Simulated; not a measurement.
# CaF2: moving one atom along a line, part 2 of 2

This session takes CaF2 and sets out to measure how stiffly atom 3 (F) is held and measure how stiffly atom 4 (F) is held.

DFT r2SCAN, scalar-relativistic, plane waves, PAW. Earlier steps stand in the parts before.

**14. Point x = -0.300 Å**

Contents of input.yaml:

```yaml
crystal:
  lattice:
    - [3.4726564949, 0.0, 0.0]
    - [0.0, 4.1256905227, 0.0]
    - [0.0, 0.0, 5.894978473]
  atoms:
    - { symbol: Ca, position: [0.0, 0.1444497508, 0.7022960016] }
    - { symbol: Ca, position: [0.0, 0.8555502492, 0.2022960016] }
    - { symbol: F, position: [0.5, 0.0898343689, 0.9797551983] }
    - { symbol: F, position: [0.0, 0.6996160741, 0.871241756] }
    - { symbol: F, position: [0.0, 0.3670678495, 0.3509488] }
    - { symbol: F, position: [0.5, 0.9101656311, 0.4797551983] }
basis:
  ecutwfc: 500
kpoints:
  mp_grid: { grid: [8, 6, 4] }
hamiltonian:
  xc: r2scan
scf:
  occupations: { method: gaussian, width: 0.05 }
output:
  forces: true
  stress: true
  eigenvalues: true
```

The run is started by

```
$ dft run input.yaml --threads 1 --pin off --max-ram 2560MiB --backend cpu --events-out ev --progress --plain --runs-dir out
```

The log of the run, cut to the lines that bear on the results:

```text
Warning: RAYON_NUM_THREADS=1 ignored (pool sized by the plan → 1); use --threads N
[...]
Pseudopotentials: kind: paw
Pseudopotential: Ca, paw, valence charge 10, recommended cutoff 500 eV (meta_gga), Ca.paw
Pseudopotential: F, paw, valence charge 7, recommended cutoff 500 eV (meta_gga), F.paw
Functional definition: r2SCAN
[...]
Crystal: 6 atoms, lattice volume = 84.458 Å³
Basis set: ecut = 500 eV, 2175 PW (Γ), exchange–correlation on 108×128×180 points (64 copies of the dense FFT grid, shifted against one another)
Bands: 30, of which v1, the nominal top of the filled ones, is band 24 counted from 1 (23 counted from 0)
Symmetry: 2 space group operations
Space group: Pm (ITA 6), of the structure as read, at distance tolerance 4.4e-5 Å
k-points: 70 of 192 (time reversal used)
[...]
SCF iter   1: F=—  HF=-6894.464199 eV  |F-HF|=—  |Δ(HF+E_count)|=         —  Δρ=1.03e-2  dr2=8.73e-2  dr2_τ=1.51e-1  ethr=1.77e-3  ⟨swp⟩=8.6  Hψ=11382  notcnv=0
[...]
SCF iter   7: F=-6894.612512 eV  HF=-6894.612512 eV  |F-HF|=4.33e-8  |Δ(HF+E_count)|=   3.96e-7  Δρ=6.86e-6  dr2=3.84e-8  dr2_τ=3.69e-9  ethr=2.08e-10  ⟨swp⟩=7.9  Hψ=9404  notcnv=0
[...]
SCF converged after 7 iterations
Free energy (F): -6894.612512 eV
[...]
E sigma→0 (E₀):  -6894.612512 eV
Fermi energy:    6.209259 eV
[...]
--- Forces (eV/Å), atoms counted from 1 ---
  atom   1  Ca     0.00000000     1.22200060    -0.08317048
  atom   2  Ca     0.00000000     0.47342010     1.09329709
  atom   3  F      0.00000000     0.78500190     0.03804356
  atom   4  F     -0.00000000    -2.49891701    -1.31889651
  atom   5  F      0.00000000     0.03451407     0.09446933
  atom   6  F      0.00000000    -0.01611773     0.17632993
[...]
--- Stress (GPa, compression-positive) ---
        1.877106       0.000000       0.000000
        0.000000       3.533802       0.251050
        0.000000       0.251050       4.633914
  P = ⅓ Tr σ = 3.3483 GPa (33.483 kbar)
--- Band table (eV; the first three rows and the last of 70) ---
[...]
```

It took 26 s on 1 thread of Intel Xeon Platinum 8488C (Sapphire Rapids), shared host; peak memory 0.57 GiB.

**15. At x = 0.150 Å**

Edit input.yaml of step 14 so:

```diff
@@ -9,3 +9,3 @@
     - { symbol: F, position: [0.5, 0.0898343689, 0.9797551983] }
-    - { symbol: F, position: [0.0, 0.6996160741, 0.871241756] }
+    - { symbol: F, position: [0.0, 0.5995901887, 0.840802322] }
     - { symbol: F, position: [0.0, 0.3670678495, 0.3509488] }
```

The run is started by

```
$ dft run input.yaml --threads 1 --pin off --max-ram 2560MiB --backend cpu --events-out ev --progress --plain --runs-dir out
```

The log of the run, cut to the lines that bear on the results:

```text
Warning: RAYON_NUM_THREADS=1 ignored (pool sized by the plan → 1); use --threads N
[...]
[... 4 set-up lines as earlier in the session ...]
[...]
Crystal: 6 atoms, lattice volume = 84.458 Å³
Basis set: ecut = 500 eV, 2175 PW (Γ), exchange–correlation on 108×128×180 points (64 copies of the dense FFT grid, shifted against one another)
Bands: 30, of which v1, the nominal top of the filled ones, is band 24 counted from 1 (23 counted from 0)
[... 2 set-up lines as earlier in the session ...]
k-points: 70 of 192 (time reversal used)
[...]
SCF iter   1: F=—  HF=-6894.771008 eV  |F-HF|=—  |Δ(HF+E_count)|=         —  Δρ=1.03e-2  dr2=8.60e-2  dr2_τ=1.40e-1  ethr=1.77e-3  ⟨swp⟩=8.6  Hψ=11322  notcnv=0
[...]
SCF iter   7: F=-6894.910185 eV  HF=-6894.910185 eV  |F-HF|=3.24e-8  |Δ(HF+E_count)|=   1.58e-7  Δρ=7.13e-6  dr2=3.93e-8  dr2_τ=3.76e-9  ethr=2.08e-10  ⟨swp⟩=7.1  Hψ=9719  notcnv=0
[...]
SCF converged after 7 iterations
Free energy (F): -6894.910185 eV
[...]
E sigma→0 (E₀):  -6894.910185 eV
Fermi energy:    6.088479 eV
[...]
--- Forces (eV/Å), atoms counted from 1 ---
  atom   1  Ca    -0.00000000    -1.02751776    -0.42845201
  atom   2  Ca    -0.00000000    -0.09637333    -0.10422156
  atom   3  F     -0.00000000    -0.32835467     0.02919582
  atom   4  F      0.00000000     1.47520797     0.67916034
  atom   5  F     -0.00000000    -0.00513905    -0.09161815
  atom   6  F     -0.00000000    -0.01782335    -0.08400382
[...]
--- Stress (GPa, compression-positive) ---
       -0.371343       0.000000       0.000000
        0.000000       1.723759       0.754958
        0.000000       0.754958       0.031158
  P = ⅓ Tr σ = 0.4612 GPa (4.612 kbar)
--- Band table (eV; the first three rows and the last of 70) ---
[...]
```

It took 27 s on 1 thread of Intel Xeon Platinum 8488C (Sapphire Rapids), shared host; peak memory 0.56 GiB.

**16. Point x = 0.600 Å**

Edit input.yaml of step 15 so:

```diff
@@ -9,3 +9,3 @@
     - { symbol: F, position: [0.5, 0.0898343689, 0.9797551983] }
-    - { symbol: F, position: [0.0, 0.5995901887, 0.840802322] }
+    - { symbol: F, position: [0.0, 0.4995643032, 0.810362888] }
     - { symbol: F, position: [0.0, 0.3670678495, 0.3509488] }
```

The run is started by

```
$ dft run input.yaml --threads 1 --pin off --max-ram 2560MiB --backend cpu --events-out ev --progress --plain --runs-dir out
```

The log of the run, cut to the lines that bear on the results:

```text
[...]
SCF converged after 8 iterations
Free energy (F): -6891.760587 eV
[...]
E sigma→0 (E₀):  -6891.760587 eV
Fermi energy:    6.156470 eV
[...]
--- Forces (eV/Å), atoms counted from 1 ---
  atom   1  Ca    -0.00000000   -13.94872232    -6.31193559
  atom   2  Ca     0.00000000     0.07592169     0.48983145
  atom   3  F     -0.00000000    -1.02427785     0.28004577
  atom   4  F      0.00000000    15.02001174     6.52762411
  atom   5  F     -0.00000000     0.09041637    -0.56731429
  atom   6  F     -0.00000000    -0.21326965    -0.41820206
[...]
--- Stress (GPa, compression-positive) ---
        0.236175       0.000000       0.000000
        0.000000      37.169899      15.234995
        0.000000      15.234991       8.412700
  P = ⅓ Tr σ = 15.2729 GPa (152.729 kbar)
--- Band table (eV; the first three rows and the last of 70) ---
[...]
```

Wall time 25 s (1 thread of Intel Xeon Platinum 8488C (Sapphire Rapids), shared host); peak memory 0.55 GiB.

**17. x = -0.450 Å**

Edit input.yaml of step 16 so:

```diff
@@ -9,3 +9,3 @@
     - { symbol: F, position: [0.5, 0.0898343689, 0.9797551983] }
-    - { symbol: F, position: [0.0, 0.4995643032, 0.810362888] }
+    - { symbol: F, position: [0.0, 0.7329580359, 0.881388234] }
     - { symbol: F, position: [0.0, 0.3670678495, 0.3509488] }
```

The run is started by

```
$ dft run input.yaml --threads 1 --pin off --max-ram 2560MiB --backend cpu --events-out ev --progress --plain --runs-dir out
```

The log of the run, cut to the lines that bear on the results:

```text
[...]
SCF converged after 7 iterations
Free energy (F): -6894.063691 eV
[...]
E sigma→0 (E₀):  -6894.063691 eV
Fermi energy:    6.259104 eV
[...]
--- Forces (eV/Å), atoms counted from 1 ---
  atom   1  Ca     0.00000000     1.92426984    -0.55420751
  atom   2  Ca     0.00000000     0.79827052     2.30425772
  atom   3  F      0.00000000     1.25302719     0.10591286
  atom   4  F     -0.00000000    -3.99382415    -2.23284326
  atom   5  F      0.00000000     0.05815994     0.10355118
  atom   6  F      0.00000000    -0.04007349     0.27340174
[...]
--- Stress (GPa, compression-positive) ---
        3.603431       0.000000       0.000000
        0.000000       7.231535       0.180071
        0.000000       0.180071      10.014502
  P = ⅓ Tr σ = 6.9498 GPa (69.498 kbar)
--- Band table (eV; the first three rows and the last of 70) ---
[...]
```

It took 24 s on 1 thread of Intel Xeon Platinum 8488C (Sapphire Rapids), shared host; peak memory 0.57 GiB.

**18. Changed: xc pbe, scf.algorithm direct_min, ecutwfc left out**

Edit input.yaml of step 17 so:

```diff
@@ -12,4 +12,2 @@
     - { symbol: F, position: [0.5, 0.9101656311, 0.4797551983] }
-basis:
-  ecutwfc: 500
 kpoints:
@@ -17,8 +15,9 @@
 hamiltonian:
-  xc: r2scan
+  xc: pbe
 scf:
   occupations: { method: gaussian, width: 0.05 }
+  algorithm: direct_min
 output:
   forces: true
+  eigenvalues: true
   stress: true
-  eigenvalues: true
```

The run is started by

```
$ dft run input.yaml --threads 1 --pin off --max-ram 2560MiB --backend cpu --events-out ev --progress --plain --runs-dir out
```

The log of the run, cut to the lines that bear on the results:

```text
Warning: RAYON_NUM_THREADS=1 ignored (pool sized by the plan → 1); use --threads N
[...]
[... 1 set-up line as earlier in the session ...]
Pseudopotential: Ca, paw, valence charge 10, recommended cutoff 420 eV (normal), Ca.paw
Pseudopotential: F, paw, valence charge 7, recommended cutoff 420 eV (normal), F.paw
Functional definition: PBE
[...]
Crystal: 6 atoms, lattice volume = 84.458 Å³
Basis set: ecut = 420 eV, 1629 PW (Γ), exchange–correlation on 48×60×80 points (8 copies of the dense FFT grid, shifted against one another)
Bands: 30, of which v1, the nominal top of the filled ones, is band 24 counted from 1 (23 counted from 0)
[... 2 set-up lines as earlier in the session ...]
k-points: 70 of 192 (time reversal used)
[...]
SCF iter   1: F=—  HF=-6877.546800 eV  |F-HF|=—  |Δ(HF+E_count)|=         —  Δρ=1.32e-3  dr2=1.34e-3  ethr=1.77e-3  ⟨swp⟩=14.6  Hψ=12078  notcnv=0
[...]
SCF converged after 6 iterations
Stability not checked: this state was not tested for a lower state beside it, because a direct minimisation reached the state, and no test of it is asked (direct_minimisation; see scf.lower_state_search)
Free energy (F): -6877.547959 eV
[...]
E sigma→0 (E₀):  -6877.547959 eV
Fermi energy:    6.497571 eV
[...]
--- Forces (eV/Å), atoms counted from 1 ---
  atom   1  Ca     0.00000000     1.89443161    -0.54518769
  atom   2  Ca     0.00000000     0.72441273     2.23519752
  atom   3  F      0.00000000     1.29168464     0.10590628
  atom   4  F     -0.00000000    -3.93274447    -2.18202844
  atom   5  F      0.00000000     0.10467561     0.10079114
  atom   6  F      0.00000000    -0.08242172     0.28532141
[...]
--- Stress (GPa, compression-positive) ---
        6.535573       0.000000       0.000000
        0.000000       9.719982       0.182022
        0.000000       0.182022      12.750408
  P = ⅓ Tr σ = 9.6687 GPa (96.687 kbar)
--- Band table (eV; the first three rows and the last of 70) ---
[...]
```

It took 31 s on 1 thread of Intel Xeon Platinum 8488C (Sapphire Rapids), shared host; peak memory 0.59 GiB.

```
    run     ending   energy change  pressure (GPa)  gap (eV)  force (eV/Å)  cycles  time
step 17  converged               -             6.9      6.79          4.58       7  24 s
variant  converged  not comparable             9.7      6.12          4.50       6  31 s
```

Total energies don't compare across a change of functional; the pressure goes from 6.9 to 9.7 GPa, the gap on the mesh goes from 6.79 to 6.12 eV and the largest force goes from 4.58 to 4.50 eV/Å. The cutoff changed too.

**19. Results of the scan**

All points in order; energies are free energies above the reference cell:

```
 x (Å)  ΔE (meV/cell)  force on the moved atoms (eV/Å)  pressure (GPa)  gap on the mesh (eV)
-0.600         1794.2                            6.587            11.8                  6.60
-0.450          961.9                            4.553             6.9                  6.79
-0.300          413.0                            2.818             3.3                  6.91
 0.000            0.0                           -0.001             0.0                  7.07
 0.150          115.4                           -1.624             0.5                  7.12
 0.450         1449.7                           -8.547             7.4                  7.09
 0.600         3265.0                          -16.377            15.3                  7.01
```

**20. Results**

The summary covers parts 1 to 2.

| quantity | value |
| --- | --- |
| force constant along x, from the points at -0.100, 0 and 0.200 Å (moving one atom along a line, step 3) | 4.83 eV/Å² |
| force constant along x, from the points at -0.300, 0 and 0.150 Å (moving one atom along a line, step 10) | 10.34 eV/Å² |
| step 12, run with mp_grid.grid [6, 5, 3] (against step 11) | 0.0 meV/atom; the gap on the mesh goes from 6.60 to 6.62 eV |
| step 18, run with xc pbe, scf.algorithm direct_min, ecutwfc left out (against step 17) | converged; the pressure goes from 6.9 to 9.7 GPa; the gap on the mesh goes from 6.79 to 6.12 eV |

**Reading.** Moving one atom along a line, step 3: near the site the force constant is 4.83 eV/Å²; for the mass of F against a rigid frame that is a vibration of about 263 cm⁻¹. The step of 0.20 Å is wide, so anharmonic terms mix in. The undisturbed cell stays the lowest of the sampled points. The well is lopsided: x = 0.300 Å costs 251 meV against 221 meV on the other side, and the dearer side brings atoms closer together. The gap on the mesh stays between 6.91 and 7.07 eV. Moving one atom along a line, step 10: near the site the force constant is 10.34 eV/Å²; for the mass of F against a rigid frame that is a vibration of about 385 cm⁻¹. The step of 0.30 Å is wide, so anharmonic terms mix in. No sampled point lies below the undisturbed cell. The well is lopsided: x = 0.600 Å costs 3265 meV against 1794 meV on the other side, and the dearer side brings atoms closer together. The gap on the mesh stays between 6.60 and 7.12 eV. Where forces pass 15 eV/Å atoms stand far too close, the PAW spheres overlap strongly and those numbers are rough.
